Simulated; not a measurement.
# BFH4O2Si: single points with varied inputs, part 2 of 2

Gaussian basis; the settings change from run to run.

## 7. SPW92/6-31G

Options: charge -1, multiplicity 2, finite nuclei.

in.yaml

```yaml
crystal:
  periodic: [false, false, false]
  atoms:
    - {symbol: B, position_ang: [0.050450, 1.049673, 1.564306]}
    - {symbol: O, position_ang: [0.492504, 0.647540, 0.353091]}
    - {symbol: Si, position_ang: [-0.142306, -0.309918, -0.804795]}
    - {symbol: O, position_ang: [0.867908, -1.567500, -0.950298]}
    - {symbol: F, position_ang: [-0.183723, 0.522012, -2.155104]}
    - {symbol: H, position_ang: [0.756156, 1.771440, 2.207469]}
    - {symbol: H, position_ang: [-1.022696, 0.683190, 1.964597]}
    - {symbol: H, position_ang: [-1.526385, -0.698333, -0.485243]}
    - {symbol: H, position_ang: [0.796491, -2.144504, -1.711222]}
basis:
  gaussian: {orbitals: 6-31G, nuclear_model: gaussian}
total_charge: -1
magnetization: {spin_polarized: true, initial_magnetization: 1}
hamiltonian: {xc: {name: SPW92}}
output: {forces: true}
```

Run with:

```console
dft run in.yaml --threads 2 --pin off --events-out ev --progress --plain --max-ram 4352MiB
```

The log of the run:

```text
Functional definition: SPW92
  name "SPW92"
  cite "Dirac, Proc. Camb. Phil. Soc. 26, 376 (1930) doi:10.1017/S0305004100016108"
  cite "Slater, Phys. Rev. 81, 385 (1951) doi:10.1103/PhysRev.81.385"
  cite "Perdew & Wang, Phys. Rev. B 45, 13244 (1992) doi:10.1103/PhysRevB.45.13244"
  exchange = slater_x
  correlation = pw_c
619 factors; integrals over basis functions are off by at most 2.5e-4 eV
mean field evaluation 1: about -15335.7054 eV, gradient 3.4e1 eV
mean field evaluation 2: about -15306.5969 eV, gradient 8.7e1 eV
mean field evaluation 4: about -15341.1089 eV, gradient 7.7e0 eV
mean field evaluation 8: about -15341.7725 eV, gradient 1.3e0 eV
mean field evaluation 16: about -15341.7751 eV, gradient 3.2e-3 eV
mean field evaluation 32: about -15340.0748 eV, gradient 3.1e0 eV
mean field -15341.77505285 eV, -563.7998341634 hartree, gradient 6.1e-5 eV, S^2 0.751550; 3 other end points of the search recorded, 0 dependent functions left out
the calculation of the forces begins
reference -15341.77508779 eV, -563.7998354478 hartree; 25, 24 occupied and 32, 33 virtual orbitals, 619 factors
Total energy: -15341.77508779 eV, -563.7998354478 hartree
Atom 0 at     0.050450     1.049673     1.564306 Å, force    -0.669178     1.058321     2.610870 eV/Å
Atom 1 at     0.492504     0.647540     0.353091 Å, force     1.116384    -0.027741    -1.907842 eV/Å
Atom 2 at    -0.142306    -0.309918    -0.804795 Å, force    -1.009305    -0.746444     2.791759 eV/Å
Atom 3 at     0.867908    -1.567500    -0.950298 Å, force     2.000244    -0.656671     1.468753 eV/Å
Atom 4 at    -0.183723     0.522012    -2.155104 Å, force    -0.210465     2.198850    -3.547945 eV/Å
Atom 5 at     0.756156     1.771440     2.207469 Å, force     0.288543     0.248235     0.338230 eV/Å
Atom 6 at    -1.022696     0.683190     1.964597 Å, force    -0.540204    -0.167131     0.184406 eV/Å
Atom 7 at    -1.526385    -0.698333    -0.485243 Å, force    -0.944323     0.023200     0.191240 eV/Å
Atom 8 at     0.796491    -2.144504    -1.711222 Å, force    -0.031696    -1.930620    -2.129471 eV/Å
Dipole moment:    -0.288892    -0.531147    -0.997102 e Å
```

Run time: 1.8 s. Hardware: 2 threads of Arm Neoverse V2, shared host.

Largest force 4.179 eV/Å, ⟨S²⟩ 0.752.

## 8. B3LYP5/def2-TZVP

Options: a grid of angular degree 11.

in.yaml: that of step 7 with these lines changed.

```diff
@@ -13,6 +13,4 @@
 basis:
-  gaussian: {orbitals: 6-31G, nuclear_model: gaussian}
-total_charge: -1
-magnetization: {spin_polarized: true, initial_magnetization: 1}
-hamiltonian: {xc: {name: SPW92}}
+  gaussian: {orbitals: def2-TZVP, final_grid: {core_spheres: 5, valence_spheres: 4, degree: 11}}
+hamiltonian: {xc: {name: B3LYP5}}
 output: {forces: true}
```

Launched as before.

The log of the run:

```text
Functional definition: B3LYP5
  name "B3LYP5"
  cite "Stephens, Devlin, Chabalowski & Frisch, J. Phys. Chem. 98, 11623 (1994) doi:10.1021/j100096a001"
  cite "Becke, Phys. Rev. A 38, 3098 (1988) doi:10.1103/PhysRevA.38.3098"
  cite "Lee, Yang & Parr, Phys. Rev. B 37, 785 (1988) doi:10.1103/PhysRevB.37.785"
  cite "Vosko, Wilk & Nusair, Can. J. Phys. 58, 1200 (1980) doi:10.1139/p80-159"
  parameter a0 = 0.2
  parameter ax = 0.72
  parameter ac = 0.81
  exchange = (1 - a0 - ax)*slater_x + ax*b88_x + a0*exact_x
  correlation = (1 - ac)*vwn5_c + ac*lyp_c
1064 factors; their error is unknown
mean field evaluation 1: about -15424.9843 eV, gradient 8.1e1 eV
mean field evaluation 2: about -15404.0681 eV, gradient 1.4e2 eV
mean field evaluation 4: about -15434.7247 eV, gradient 8.0e0 eV
mean field evaluation 8: about -15434.8254 eV, gradient 6.5e-1 eV
mean field evaluation 16: about -15434.8635 eV, gradient 2.0e-4 eV
mean field -15434.86346746 eV, -567.2207703031 hartree, gradient 7.0e-5 eV, S^2 0.000000; 0 other end points of the search recorded, 0 dependent functions left out
the calculation of the forces begins
reference -15434.86377448 eV, -567.2207815857 hartree; 24, 24 occupied and 161, 161 virtual orbitals, 1064 factors
Total energy: -15434.86377448 eV, -567.2207815857 hartree
Atom 0 at     0.050450     1.049673     1.564306 Å, force    -0.038004     0.124930     0.297229 eV/Å
Atom 1 at     0.492504     0.647540     0.353091 Å, force     0.069775     0.059283     0.002658 eV/Å
Atom 2 at    -0.142306    -0.309918    -0.804795 Å, force    -0.325467    -0.150465    -0.023672 eV/Å
Atom 3 at     0.867908    -1.567500    -0.950298 Å, force     0.194395    -0.036047     0.110027 eV/Å
Atom 4 at    -0.183723     0.522012    -2.155104 Å, force    -0.009618     0.188684    -0.145186 eV/Å
Atom 5 at     0.756156     1.771440     2.207469 Å, force    -0.063055    -0.063821    -0.055642 eV/Å
Atom 6 at    -1.022696     0.683190     1.964597 Å, force     0.108032     0.031381    -0.052014 eV/Å
Atom 7 at    -1.526385    -0.698333    -0.485243 Å, force     0.111882     0.002058    -0.050456 eV/Å
Atom 8 at     0.796491    -2.144504    -1.711222 Å, force    -0.047941    -0.156003    -0.082945 eV/Å
Dipole moment:    -0.169606    -0.345724    -0.133195 e Å
```

Wall time 2.3 s (2 threads of Arm Neoverse V2, shared host).

Largest force 0.359 eV/Å, dipole 1.96 D.

## 9. wPBEh/def2-TZVPD

in.yaml: that of step 8 with these lines changed.

```diff
@@ -13,4 +13,3 @@
 basis:
-  gaussian: {orbitals: def2-TZVP, final_grid: {core_spheres: 5, valence_spheres: 4, degree: 11}}
-hamiltonian: {xc: {name: B3LYP5}}
-output: {forces: true}
+  gaussian: {orbitals: def2-TZVPD}
+hamiltonian: {xc: {name: wPBEh}}
```

The command is unchanged.

The log of the run:

```text
Functional definition: wPBEh
  name "wPBEh"
  cite "Heyd, Scuseria & Ernzerhof, J. Chem. Phys. 118, 8207 (2003) doi:10.1063/1.1564060"
  cite "Krukau, Vydrov, Izmaylov & Scuseria, J. Chem. Phys. 125, 224106 (2006) doi:10.1063/1.2404663"
  cite "Heyd & Scuseria, J. Chem. Phys. 120, 7274 (2004) doi:10.1063/1.1668634"
  cite "Ernzerhof & Perdew, J. Chem. Phys. 109, 3313 (1998) doi:10.1063/1.476928"
  cite "Perdew, Burke & Ernzerhof, Phys. Rev. Lett. 77, 3865 (1996) doi:10.1103/PhysRevLett.77.3865"
  parent pbe
  parameter a = 0.25
  parameter omega = 0.11/bohr
  exchange = wpbe_x - a*pbe_x_sr(omega) + a*exact_x_sr(omega)
  correlation = pbe_c
1230 factors; their error is unknown
146 factors; integrals over basis functions are off by at most 6.5e-7 eV
mean field evaluation 1: about -15419.8228 eV, gradient 7.7e1 eV
mean field evaluation 2: about -15400.7511 eV, gradient 1.3e2 eV
mean field evaluation 4: about -15428.6463 eV, gradient 7.5e0 eV
mean field evaluation 8: about -15428.7210 eV, gradient 1.6e-1 eV
mean field evaluation 16: about -15428.7419 eV, gradient 5.2e-5 eV
mean field -15428.74186356 eV, -566.9958055091 hartree, gradient 5.1e-5 eV, S^2 0.000000; 0 other end points of the search recorded, 0 dependent functions left out
reference -15428.74192650 eV, -566.9958078220 hartree; 24, 24 occupied and 212, 212 virtual orbitals, 1230 factors
Total energy: -15428.74192650 eV, -566.9958078220 hartree
```

Wall time 4.8 s (2 threads of Arm Neoverse V2, shared host).

## 10. r2SCANh/STO-3G

Options: high accuracy.

in.yaml: that of step 9 with these lines changed.

```diff
@@ -13,3 +13,4 @@
 basis:
-  gaussian: {orbitals: def2-TZVPD}
-hamiltonian: {xc: {name: wPBEh}}
+  gaussian: {orbitals: STO-3G}
+hamiltonian: {xc: {name: r2SCANh}}
+accuracy: high
```

Same command.

The log of the run:

```text
Functional definition: r2SCANh
  name "r2SCANh"
  cite "Bursch, Neugebauer, Ehlert & Grimme, J. Chem. Phys. 156, 134105 (2022) doi:10.1063/5.0086040"
  cite "Furness, Kaplan, Ning, Perdew & Sun, J. Phys. Chem. Lett. 11, 8208 (2020) doi:10.1021/acs.jpclett.0c02405"
  cite "Furness, Kaplan, Ning, Perdew & Sun, J. Phys. Chem. Lett. 11, 9248 (2020) doi:10.1021/acs.jpclett.0c03077"
  parent r2scan
  parameter a = 0.1
  parameter k0 = 0.174
  parameter k1 = 0.065
  parameter a1 = 4.9479
  exchange = (1 - a)*r2scan_x(k0 = k0, k1 = k1, a1 = a1) + a*exact_x
  correlation = r2scan_c
679 factors; integrals over basis functions are off by at most 3.1e-8 eV
mean field evaluation 1: about -15230.1311 eV, gradient 2.8e1 eV
mean field evaluation 2: about -15230.5939 eV, gradient 2.7e1 eV
mean field evaluation 4: about -15232.7032 eV, gradient 1.5e0 eV
mean field evaluation 8: about -15232.6328 eV, gradient 4.6e-2 eV
mean field evaluation 16: about -15232.6328 eV, gradient 6.4e-7 eV
mean field -15232.63284463 eV, -559.7889319906 hartree, gradient 7.6e-8 eV, S^2 0.000000; 0 other end points of the search recorded, 0 dependent functions left out
reference -15232.63284506 eV, -559.7889320066 hartree; 24, 24 occupied and 9, 9 virtual orbitals, 679 factors
Total energy: -15232.63284506 eV, -559.7889320066 hartree
```

It took 2.8 s on 2 threads of Arm Neoverse V2, shared host.

## 11. All runs side by side

| level | charge | multiplicity | geometry | functions | energy (eV) | time |
| --- | --- | --- | --- | --- | --- | --- |
| PBE0/ANO-RCC-VTZP | 0 | 3 | relaxed, point charge | 210 | -15444.654 | 11 s |
| revPBE/def2-mTZVPP | 0 | 3 | relaxed | 138 | -15429.126 | 3.8 s |
| RPA/aug-cc-pVTZ | 0 | 1 | relaxed | 326 | -15417.750 | 2.9 s |
| r2SCAN/cc-pVTZ | 0 | 1 | relaxed | 210 | -15434.284 | 22 s |
| PBE0-DH/def2-TZVPD | 1 | 2 | relaxed | 236 | -15415.686 | 53 s |
| SPW92/6-31G | -1 | 2 | relaxed | 57 | -15341.775 | 1.8 s |
| B3LYP5/def2-TZVP | 0 | 1 | relaxed | 185 | -15434.864 | 2.3 s |
| wPBEh/def2-TZVPD | 0 | 1 | relaxed | 236 | -15428.742 | 4.8 s |
| r2SCANh/STO-3G | 0 | 1 | relaxed | 33 | -15232.633 | 2.8 s |

## 12. Results

The summary covers parts 1 to 2.

```
                                         quantity                     value
                                             runs                         9
                                         quickest        SPW92/6-31G, 1.8 s
                                          slowest  PBE0-DH/def2-TZVPD, 53 s
spread of total energies, same state and geometry                  202.2 eV
                  dipole, same state and geometry            1.93 to 1.96 D
```

What this shows: PBE0-DH/def2-TZVPD took 29 times as long as SPW92/6-31G. The jobs differ in tasks and options as well as level. Total energies at one charge and spin differ by 202 eV between levels, so only differences within one level mean anything. 
